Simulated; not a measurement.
# The series with 42 electrons, Mo to Ts⁷⁵⁺

The task here is to estimate one member of a computed series from the others.

The numbers are computed with a radial shooting solver on a logarithmic mesh, Libxc functionals (Dirac Kohn-Sham, PBEsol, spin-unpolarised, spherical densities, point nucleus; open shells fill j = l - 1/2 first), except any that are marked as measured or tabulated.

## The atom as given

```
electrons     : 42
ions          : Mo, Ag⁵⁺, Te¹⁰⁺, La¹⁵⁺, Sm²⁰⁺, Ho²⁵⁺, Hf³⁰⁺, Ir³⁵⁺, Pb⁴⁰⁺, Fr⁴⁵⁺, U⁵⁰⁺, Bk⁵⁵⁺, No⁶⁰⁺, Bh⁶⁵⁺, Cn⁷⁰⁺, Ts⁷⁵⁺
configuration : [Kr] 4d5 5s1
```

The first run:

The run's settings:

```text
Z 42
configuration [Kr] 4d5 5s1
relativity Dirac
functional pbe_sol,pbe_sol
spin unpolarised
j_filling energy
nucleus point
c 137.035999084
```

Among the steps run: Mo; Ag⁵⁺; Te¹⁰⁺; La¹⁵⁺; Sm²⁰⁺; Ho²⁵⁺; Hf³⁰⁺; Ir³⁵⁺; Pb⁴⁰⁺; Fr⁴⁵⁺; U⁵⁰⁺; Bk⁵⁵⁺; No⁶⁰⁺; Bh⁶⁵⁺; Cn⁷⁰⁺; Ts⁷⁵⁺.

One of the session's tables, all rows but one given; the rest of the session is left out.

```
  ion  E (hartree)  ε(4p1/2) (eV)  ε(4p3/2) (eV)  ε(5s1/2) (eV)  ε(4d3/2) (eV)
   Mo  -4047.03455        -40.041        -37.547         -4.099         -3.828
 Ag⁵⁺  -5307.07591        -141.82        -136.24        -57.743        -82.603
Te¹⁰⁺  -6760.12950        -299.14        -288.18        -146.60        -214.80
La¹⁵⁺   -8411.0060        -506.06        -486.65        -267.02        -393.75
Sm²⁰⁺  -10266.1841        -762.31        -730.34        -418.53        -617.96
Ho²⁵⁺            ?              ?              ?              ?              ?
Hf³⁰⁺  -14623.0357        -1427.3        -1352.5        -816.44        -1200.9
Ir³⁵⁺  -17146.0867        -1840.0        -1731.3        -1064.6        -1559.7
Pb⁴⁰⁺  -19917.0730        -2309.6        -2155.8        -1347.2        -1963.9
Fr⁴⁵⁺  -22953.6019        -2839.7        -2626.3        -1666.1        -2413.9
 U⁵⁰⁺  -26277.7160        -3434.7        -3143.6        -2023.4        -2910.2
Bk⁵⁵⁺  -29917.5735        -4100.4        -3708.1        -2421.8        -3453.4
No⁶⁰⁺  -33910.0996        -4843.9        -4320.7        -2864.9        -4044.1
Bh⁶⁵⁺  -38305.4009        -5675.2        -4982.0        -3357.3        -4683.0
Cn⁷⁰⁺  -43174.6377        -6607.8        -5692.6        -3905.4        -5370.8
Ts⁷⁵⁺  -48625.4156        -7661.4        -6453.2        -4518.7        -6107.9
```

**Question.** Estimate the row for Ho²⁵⁺.

**Answer.** E (hartree): -12333.6387; ε(4p1/2) (eV): -1068.9; ε(4p3/2) (eV): -1018.9; ε(5s1/2) (eV): -601.43; ε(4d3/2) (eV): -887.01. In the column «E (hartree)» it lies between Hf³⁰⁺ (-14623.0357) and Sm²⁰⁺ (-10266.1841).

The configuration is held, so it need not be the ground state of every ion.

Cost: 16 timed runs behind this took 0.13 to 0.15 s of wall time each (median 0.14 s), on one thread (processor not recorded).
